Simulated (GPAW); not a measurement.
A run of GPAW 26.7.0 is set up as follows.

run.py

```python
import numpy as np
from ase import Atoms
from ase.dft.bandgap import bandgap
from ase.io import write
from ase.units import GPa
from gpaw import GPAW, PW, setup_paths
from gpaw.spinorbit import soc_eigenstates

setup_paths.insert(0, '.')

atoms = Atoms(['Te', 'Pd', 'Se'],
              cell=[[3.9274424298, 0.0, 0.0],
                    [-1.9637212149, 3.4012649161, 0.0],
                    [0.0, 0.0, 5.02889425]],
              scaled_positions=[[0.0, 0.0, 0.73054879],
                                [0.3333333333, 0.6666666667, 0.00891063],
                                [0.6666666667, 0.3333333333, 0.26054058]],
              pbc=True)

calc = GPAW(mode=PW(600),
            xc='PBEsol',
            kpts={'size': (8, 8, 5), 'gamma': True},
            occupations={'name': 'fermi-dirac', 'width': 0.05},
            nbands=26,
            convergence={'density': 1e-05, 'energy': 1e-05},
            maxiter=150,
            txt='gpaw.txt')
atoms.calc = calc
energy = atoms.get_potential_energy()
forces = atoms.get_forces()
stress = atoms.get_stress()
calc.write('gs.gpw')
write('result.traj', atoms)
print(f'Energy: {energy:.6f} eV')
print('Forces (eV/A):')
print(forces.round(4))
print('Stress (GPa):', (stress / GPa).round(3))
print('Fermi level:', round(calc.get_fermi_level(), 4), 'eV')
print(f'Gap: {bandgap(calc)[0]:.4f} eV, direct: {bandgap(calc, direct=True)[0]:.4f} eV')

path = atoms.cell.bandpath('GMKGALHA,LM,KH', npoints=60, eps=1e-4)
bs_calc = calc.fixed_density(kpts=path, symmetry='off', nbands=41,
                             convergence={'bands': 'CBM+6.0', 'eigenstates': 1e-6}, txt='bands.txt')
bs = bs_calc.band_structure()
bs.write('bs.json')
print(f'Gap on the path: {bandgap(bs_calc)[0]:.4f} eV')

soc = soc_eigenstates(bs_calc, theta=54.7, phi=45)
np.savetxt('soc_bands.dat', soc.eigenvalues(), fmt='%.4f')
mesh = soc_eigenstates('gs.gpw', theta=54.7, phi=45)
np.savetxt('soc_mesh.dat', mesh.eigenvalues(), fmt='%.4f')
print('Fermi level with spin-orbit coupling:', round(mesh.fermi_level, 4), 'eV')
```

Potentials or basis: PAW data sets generated in the run's folder for this functional, pw.

Command:

```sh
$ gpaw-setup -f PBEsol Pd Se Te
$ OMP_NUM_THREADS=1 python run.py
```

Task: Estimate the pressure.

Result: -3.2 GPa.

Task: What does it give for the band gap along the path?

Result: None (metal or under the smearing width).

Forces on the atoms (eV/Å):
```
Te   0.000  0.000  0.061
Pd   0.000  0.000  0.025
Se   0.000  0.000 -0.086
```

Caveat: spin-orbit coupling was added after a scalar SCF, so levels and gaps hold it while energy, forces, pressure and moments don't; this program's spin-orbit splittings come out too wide for heavy elements.

Cost: the PBEsol band structure behind this (3 atoms in its input) took 99 s on one thread of Arm Neoverse V2. The host was shared with other jobs, which can slow a run.
